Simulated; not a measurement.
# Ag2PdO2 (Immm): one cell, many starting occupations, part 3 of 3

Task: map the metastable states of Ag2PdO2 (Immm) by varying the start. Cell and atoms stay fixed.

DFT r²SCAN+U (U_eff = 2.5 eV on Pd d), plane waves, PAW. Earlier steps stand in the parts before.

**5. Random orbitals: fully mixed, first filling**

The input, input.yaml:

```yaml
crystal:
  lattice:
    - [-1.50401966, 2.27761949, 4.94884889]
    - [1.50401966, -2.27761949, 4.94884889]
    - [1.50401966, 2.27761949, -4.94884889]
  atoms:
    - { symbol: Ag, position: [0.35758, 0.35758, 0.0] }
    - { symbol: Ag, position: [0.64242, 0.64242, 0.0] }
    - { symbol: Pd, position: [0.0, 0.0, 0.0], spin: 2.0 }
    - { symbol: O, position: [0.8627, 0.3627, 0.5] }
    - { symbol: O, position: [0.1373, 0.6373, 0.5] }
basis:
  ecutwfc: 500
  ecutrho_ratio: 4
kpoints:
  mp_grid: { grid: [7, 7, 7] }
hamiltonian:
  xc: r2scan
  hubbard:
    sites:
      - { site: 2, l: d, u_eff: 2.5, starting_ns: [{ spin: up, occupation_matrix: s2up }, { spin: down, occupation_matrix: s2down }] }
    occupation_matrices:
      s2up:
        matrix:
          - [0.97, 0.0, 0.0, 0.0, 0.0]
          - [0.0, 0.97, 0.0, 0.0, 0.0]
          - [0.0, 0.0, 0.97, 0.0, 0.0]
          - [0.0, 0.0, 0.0, 0.97, 0.0]
          - [0.0, 0.0, 0.0, 0.0, 0.97]
      s2down:
        matrix:
          - [0.82296, 0.03882, 0.29184, 0.09633, -0.14869]
          - [0.03882, 0.27966, 0.0123, 0.32723, 0.26554]
          - [0.29184, 0.0123, 0.37903, -0.23753, 0.26539]
          - [0.09633, 0.32723, -0.23753, 0.72401, -0.01993]
          - [-0.14869, 0.26554, 0.26539, -0.01993, 0.74434]
    ns_hold: until_converged
scf:
  occupations: { method: gaussian, width: 0.05 }
  lower_state_search: "off"
  max_iter: 150
output:
  forces: true
  stress: true
  eigenvalues: true
  populations: true
  hubbard: { sites: [{ site: 2, l: d }] }
  write_density: true
  write_potential: true
  elf: true
  volumetric_format: npy
magnetization:
  spin_polarized: true
```

The typed matrices put 0.97 on the chosen orbitals and 0.02 on the others, and are held until the SCF converges, then released.

Run with:

```console
$ dft run input.yaml --threads 4 --pin off --max-ram 6144MiB --backend cpu --events-out ev --progress --plain --runs-dir out
```

Output, shortened:

```text
Warning: crystal.symmetry: narrowed to the stabiliser of the occupation matrices — unitary ops 8 → 2; lowered by the specified shell (site 2, l: d); largest admitted image defect 4.4e-16, smallest excluded 5.8e-1 — at a splitting's scale: the group the occupation matrices' own texture admits
Warning: RAYON_NUM_THREADS=4 ignored (pool sized by the plan → 4); use --threads N
Ag: projections on atomic orbitals take those of the free atom [Ar 3d10] 4s2 4p6 4d10 5s1, of charge +0.00 (hamiltonian.pseudopotentials.projection_atoms); the dataset's partial waves leave at most 1.2e-5 of an orbital's norm unspanned inside its sphere
[...]
WARN: the starting moments were not kept: the SCF closed with an absolute magnetisation of 1.1e-5 μB, where they sum to 2 μB in size (1 site). That is at most 0.1 of that sum. Measured as dr2_m measures the in/out step, that magnetisation stands 4.9e-11 eV from none, at or under the [...]
--- Occupation matrices: 1 shell (run DFT+U table (all-electron-ortho-atomic); ε = 6.27e-4) ---
  Pd2 d_4D: site group D2h (mmm)
  Pd2 d_4D up     Tr n = 4.3763  λ = 0.491 0.902 0.991 0.996 0.997  [xz 1.00 B2g(1.00) | x2-y2 0.83 Ag(1.00) | z2 0.83 Ag(1.00) | xy 1.00 B1g(1.00) | yz 1.00 B3g(1.00)]
  Pd2 d_4D dn     Tr n = 4.3763  λ = 0.491 0.902 0.991 0.996 0.997  [xz 1.00 B2g(1.00) | x2-y2 0.83 Ag(1.00) | z2 0.83 Ag(1.00) | xy 1.00 B1g(1.00) | yz 1.00 B3g(1.00)]
  specified occupation → Pd2 d_4D up: matrix, ‖Δ‖_F = 0.4860, Tr Δ = +0.4737, displaced = 0.3105, d_λ = 0.4860; orbital distance = 0.0000
  specified occupation → Pd2 d_4D dn: matrix, ‖Δ‖_F = 1.1881, Tr Δ = -1.4263, displaced = 0.9316, d_λ = 1.0006; orbital distance = 1.4889
  Tr n, λ and their labels are of the run-group-symmetrised matrices; stabiliser: 16 of 16 elements of G0×{1,Θ} (closed), max defect 8.4e-6 at τ = 1.3e-4
```

Wall time 1.7 min (4 threads of Intel Xeon Platinum 8488C (Sapphire Rapids), shared host); peak memory 1.8 GiB.

It ends with a gap on the mesh of 0.27 eV, pressure 1.8 GPa, no moment over 0.05 μB in any sphere, largest force component 0.48 eV/Å, 2 symmetry operations imposed. The program reports that the typed filling wasn't kept.

The shells' filling, with natural orbitals sorted by occupation:

| shell | channel | electrons | over 0.8 | 0.2 to 0.8 | under 0.2 |
| --- | --- | --- | --- | --- | --- |
| Pd 4d (atom 3) | up | 4.38 | 4 | 1 | 0 |
| Pd 4d (atom 3) | down | 4.38 | 4 | 1 | 0 |

Axes a, b and c in the maps are those of this run's conventional cell (a, b, c = 3.008, 4.555, 9.898 Å).

Density in a lattice plane of the grid's cell (edges 3.01 and 9.90 Å, at 0.000 of the third edge), which holds Ag and Pd and O.

Ten even steps from ' ' (0.06 e/Å³) to '@' (19.56 e/Å³):
```
==::          ::
      ..::..    
      ::--::    
                
                
--..          ..
@@**..      ..**
++--          --
                
                
                
++--          --
@@**..      ..**
--..          ..
                
                
      ::--::    
      ..::..    
==::          ::
##++..      ..++
```
Columns run along the first of these edges and rows up along the second, over one cell in 8 and 20 even steps from the bottom left corner. Atoms in the plane (fractional): Ag at (0.00, 0.36), Ag at (0.00, 0.64), Pd at (0.00, 0.00), O at (0.50, 0.86), O at (0.50, 0.14).

ELF in the same plane.

Ten even steps from ' ' (0.04) to '@' (0.85):
```
**==..--++--..==
--..**@@##@@**..
  ..%%%%==%%%%..
    ==@@@@@@==  
::..  ..--..  ..
****--..  ..--++
@@##++::  ::++##
##**==..  ..==**
----::..  ..::--
....          ..
----::..  ..::--
##**==..  ..==**
@@##++::  ::++##
**++--..  ..--**
::..  ..--..  ..
    ==@@@@@@==  
  ..%%%%==%%%%..
--..**@@##@@**..
**==..--++--..==
::++**..  ..**++
```
Columns run along the first of these edges and rows up along the second, over one cell in 8 and 20 even steps from the bottom left corner. Atoms in the plane (fractional): Ag at (0.00, 0.36), Ag at (0.00, 0.64), Pd at (0.00, 0.00), O at (0.50, 0.86), O at (0.50, 0.14).

Both are smooth fields of the valence electrons: close to the nuclei they are not physical.

Maxima of ELF outside the ion cores: 0.85 in the shell around O, 0.6 Å from O; 0.82 on the O–Pd line, 0.7 Å from O.

**6. Random orbitals: drawn by pairs, first filling**

input.yaml: that of step 5 with these lines changed.

```diff
@@ -31,8 +31,8 @@
         matrix:
-          - [0.82296, 0.03882, 0.29184, 0.09633, -0.14869]
-          - [0.03882, 0.27966, 0.0123, 0.32723, 0.26554]
-          - [0.29184, 0.0123, 0.37903, -0.23753, 0.26539]
-          - [0.09633, 0.32723, -0.23753, 0.72401, -0.01993]
-          - [-0.14869, 0.26554, 0.26539, -0.01993, 0.74434]
-    ns_hold: until_converged
+          - [0.97, 0.0, 0.0, 0.0, 0.0]
+          - [0.0, 0.73413, 0.0, 0.0, 0.41042]
+          - [0.0, 0.0, 0.02, 0.0, 0.0]
+          - [0.0, 0.0, 0.0, 0.97, 0.0]
+          - [0.0, 0.41042, 0.0, 0.0, 0.25587]
+    ns_hold: { iters: 12 }
 scf:
@@ -47,6 +47,2 @@
   hubbard: { sites: [{ site: 2, l: d }] }
-  write_density: true
-  write_potential: true
-  elf: true
-  volumetric_format: npy
 magnetization:
```

The typed matrices put 0.97 on the chosen orbitals and 0.02 on the others, and are held for 12 cycles.

Run with:

```console
$ dft run input.yaml --threads 4 --pin off --max-ram 6144MiB --backend cpu --events-out ev --progress --plain --runs-dir out
```

Output, shortened:

```text
Warning: crystal.symmetry: narrowed to the stabiliser of the occupation matrices — unitary ops 8 → 4; lowered by the specified shell (site 2, l: d); largest admitted image defect 4.4e-16, smallest excluded 8.2e-1 — at a splitting's scale: the group the occupation matrices' own texture admits
Warning: RAYON_NUM_THREADS=4 ignored (pool sized by the plan → 4); use --threads N
[...]
Ag: projections on atomic orbitals take those of the free atom [Ar 3d10] 4s2 4p6 4d10 5s1, of charge +0.00 (hamiltonian.pseudopotentials.projection_atoms); the dataset's partial waves leave at most 1.2e-5 of an orbital's norm unspanned inside its sphere
[...]
WARN: the starting moments were not kept: the SCF closed with an absolute magnetisation of 2.4e-6 μB, where they sum to 2 μB in size (1 site). That is at most 0.1 of that sum. Measured as dr2_m measures the in/out step, that magnetisation stands 2.8e-12 eV from none, at or under the [...]
     4      O      6.9683    -0.0000
  spilling = 0.005994 (of n_electrons = 68.000000)
--- Occupation matrices: 1 shell (run DFT+U table (all-electron-ortho-atomic); ε = 1.08e-2) ---
  Pd2 d_4D: site group D2h (mmm)
  Pd2 d_4D up     Tr n = 4.3763  λ = 0.491 0.902 0.991 0.996 0.997  [xz 1.00 B2g(1.00) | x2-y2 0.83 Ag(1.00) | 3× yz 0.33 Ag(0.33)]
  Pd2 d_4D dn     Tr n = 4.3763  λ = 0.491 0.902 0.991 0.996 0.997  [xz 1.00 B2g(1.00) | x2-y2 0.83 Ag(1.00) | 3× yz 0.33 Ag(0.33)]
  specified occupation → Pd2 d_4D up: matrix, ‖Δ‖_F = 0.4860, Tr Δ = +0.4737, displaced = 0.3105, d_λ = 0.4860; orbital distance = 0.0000
  specified occupation → Pd2 d_4D dn: matrix, ‖Δ‖_F = 1.3797, Tr Δ = -1.4263, displaced = 1.1734, d_λ = 1.0006; orbital distance = 1.8717
  Tr n, λ and their labels are of the run-group-symmetrised matrices; stabiliser: 16 of 16 elements of G0×{1,Θ} (closed), max defect 2.4e-6 at τ = 2.3e-3
```

It took 38 s on 4 threads of Intel Xeon Platinum 8488C (Sapphire Rapids), shared host; peak memory 1.2 GiB.

It ends with a gap on the mesh of 0.27 eV, pressure 1.8 GPa, no moment over 0.05 μB in any sphere, largest force component 0.48 eV/Å, 4 symmetry operations imposed. The program reports that the typed filling wasn't kept.

How the shells are filled (orbitals counted by the eigenvalues of the occupation matrices):

| shell | channel | electrons | over 0.8 | 0.2 to 0.8 | under 0.2 |
| --- | --- | --- | --- | --- | --- |
| Pd 4d (atom 3) | up | 4.38 | 4 | 1 | 0 |
| Pd 4d (atom 3) | down | 4.38 | 4 | 1 | 0 |

**7. From atoms, default search**

The input, input.yaml:

```yaml
crystal:
  lattice:
    - [-1.50401966, 2.27761949, 4.94884889]
    - [1.50401966, -2.27761949, 4.94884889]
    - [1.50401966, 2.27761949, -4.94884889]
  atoms:
    - { symbol: Ag, position: [0.35758, 0.35758, 0.0] }
    - { symbol: Ag, position: [0.64242, 0.64242, 0.0] }
    - { symbol: Pd, position: [0.0, 0.0, 0.0], spin: 2.0 }
    - { symbol: O, position: [0.8627, 0.3627, 0.5] }
    - { symbol: O, position: [0.1373, 0.6373, 0.5] }
basis:
  ecutwfc: 500
  ecutrho_ratio: 4
kpoints:
  mp_grid: { grid: [7, 7, 7] }
hamiltonian:
  xc: r2scan
  hubbard: { sites: [{ site: 2, l: d, u_eff: 2.5 }] }
scf:
  occupations: { method: gaussian, width: 0.05 }
output:
  forces: true
  stress: true
  eigenvalues: true
  populations: true
  hubbard: { sites: [{ site: 2, l: d }] }
  write_density: true
  write_potential: true
  elf: true
  volumetric_format: npy
magnetization:
  spin_polarized: true
```

Run with:

```console
$ dft run input.yaml --threads 4 --pin off --max-ram 6144MiB --backend cpu --events-out ev --progress --plain --runs-dir out
```

Output, shortened:

```text
Warning: RAYON_NUM_THREADS=4 ignored (pool sized by the plan → 4); use --threads N
Ag: projections on atomic orbitals take those of the free atom [Ar 3d10] 4s2 4p6 4d10 5s1, of charge +0.00 (hamiltonian.pseudopotentials.projection_atoms); the dataset's partial waves leave at most 1.2e-5 of an orbital's norm unspanned inside its sphere
Pd: projections on atomic orbitals take those of the free atom [Ar 3d10] 4s2 4p6 4d10, of charge +0.00 (hamiltonian.pseudopotentials.projection_atoms); the dataset's partial waves leave at most 1.0e-5 of an orbital's norm unspanned inside its sphere
[...]
WARN: the starting moments were not kept: the SCF closed with an absolute magnetisation of 6.8e-6 μB, where they sum to 2 μB in size (1 site). That is at most 0.1 of that sum. Measured as dr2_m measures the in/out step, that magnetisation stands 7.9e-12 eV from none, at or under the [...]
     3      O      6.9683     0.0000
     4      O      6.9683     0.0000
  spilling = 0.005994 (of n_electrons = 68.000000)
--- Occupation matrices: 1 shell (run DFT+U table (all-electron-ortho-atomic); ε = 4.21e-4) ---
  Pd2 d_4D: site group D2h (mmm)
  Pd2 d_4D up     Tr n = 4.3763  λ = 0.491 0.902 0.991 0.996 0.997  [xz 1.00 B2g(1.00) | x2-y2 0.83 Ag(1.00) | z2 0.83 Ag(1.00) | xy 1.00 B1g(1.00) | yz 1.00 B3g(1.00)]
  Pd2 d_4D dn     Tr n = 4.3763  λ = 0.491 0.902 0.991 0.996 0.997  [xz 1.00 B2g(1.00) | x2-y2 0.83 Ag(1.00) | z2 0.83 Ag(1.00) | xy 1.00 B1g(1.00) | yz 1.00 B3g(1.00)]
  Tr n, λ and their labels are of the run-group-symmetrised matrices; stabiliser: 16 of 16 elements of G0×{1,Θ} (closed), max defect 1.1e-6 at τ = 8.9e-5
```

It took 24 s on 4 threads of Intel Xeon Platinum 8488C (Sapphire Rapids), shared host; peak memory 1.2 GiB.

It ends with a gap on the mesh of 0.27 eV, pressure 1.8 GPa, no moment over 0.05 μB in any sphere, largest force component 0.48 eV/Å, 8 symmetry operations imposed.

The shells' filling, with natural orbitals sorted by occupation:

| shell | channel | electrons | over 0.8 | 0.2 to 0.8 | under 0.2 |
| --- | --- | --- | --- | --- | --- |
| Pd 4d (atom 3) | up | 4.38 | 4 | 1 | 0 |
| Pd 4d (atom 3) | down | 4.38 | 4 | 1 | 0 |

The maps below are laid out on this run's own conventional cell (a, b, c = 3.008, 4.555, 9.898 Å).

Density in a lattice plane of the grid's cell (edges 3.01 and 9.90 Å, at 0.000 of the third edge), which holds Ag and Pd and O.

Ten even steps from ' ' (0.06 e/Å³) to '@' (19.56 e/Å³):
```
==::          ::
      ..::..    
      ::--::    
                
                
--..          ..
@@**..      ..**
++--          --
                
                
                
++--          --
@@**..      ..**
--..          ..
                
                
      ::--::    
      ..::..    
==::          ::
##++..      ..++
```
Columns run along the first of these edges and rows up along the second, over one cell in 8 and 20 even steps from the bottom left corner. Atoms in the plane (fractional): Ag at (0.00, 0.36), Ag at (0.00, 0.64), Pd at (0.00, 0.00), O at (0.50, 0.86), O at (0.50, 0.14).

ELF in the same plane.

Ten even steps from ' ' (0.04) to '@' (0.85):
```
**==..--++--..==
--..**@@##@@**..
  ..%%%%==%%%%..
    ==@@@@@@==  
::..  ..--..  ..
****--..  ..--++
@@##++::  ::++##
##**==..  ..==**
----::..  ..::--
....          ..
----::..  ..::--
##**==..  ..==**
@@##++::  ::++##
**++--..  ..--**
::..  ..--..  ..
    ==@@@@@@==  
  ..%%%%==%%%%..
--..**@@##@@**..
**==..--++--..==
::++**..  ..**++
```
Columns run along the first of these edges and rows up along the second, over one cell in 8 and 20 even steps from the bottom left corner. Atoms in the plane (fractional): Ag at (0.00, 0.36), Ag at (0.00, 0.64), Pd at (0.00, 0.00), O at (0.50, 0.86), O at (0.50, 0.14).

Both are smooth fields of the valence electrons: close to the nuclei they are not physical.

The highest ELF values outside the cores: 0.85 in the shell around O, 0.6 Å from O; 0.82 on the O–Pd line, 0.7 Å from O.

**8. All runs side by side**

This closing draws on all 3 parts.

Energies count from the lowest free state and have the smearing extrapolated to zero.

| start | energy (meV/atom) | gap (eV) | pressure (GPa) | largest moment (μB) | SCF cycles | time |
| --- | --- | --- | --- | --- | --- | --- |
| random orbitals: drawn by pairs, first filling | 0.0 | 0.27 | 1.8 | 0.00 | 30 | 38 s |
| from atoms, symmetry kept, no search | 0.0 | 0.27 | 1.8 | 0.00 | 19 | 29 s |
| natural orbitals of the symmetric run, filled by rank | 0.0 | 0.27 | 1.8 | 0.00 | 27 | 33 s |
| random orbitals: fully mixed, first filling | 0.0 | 0.27 | 1.8 | 0.00 | 34 | 1.7 min |
| random orbitals: single harmonics, first filling | 0.0 | 0.27 | 1.8 | 0.00 | 28 | 38 s |
| from atoms, default search | 0.0 | 0.27 | 1.8 | 0.00 | 19 | 24 s |

The 6 free runs end within about 1 meV/atom of each other. The run with the program's default settings reaches the lowest one found. The lowest state found need not be the ground state, and the geometry wasn't relaxed for any of them.
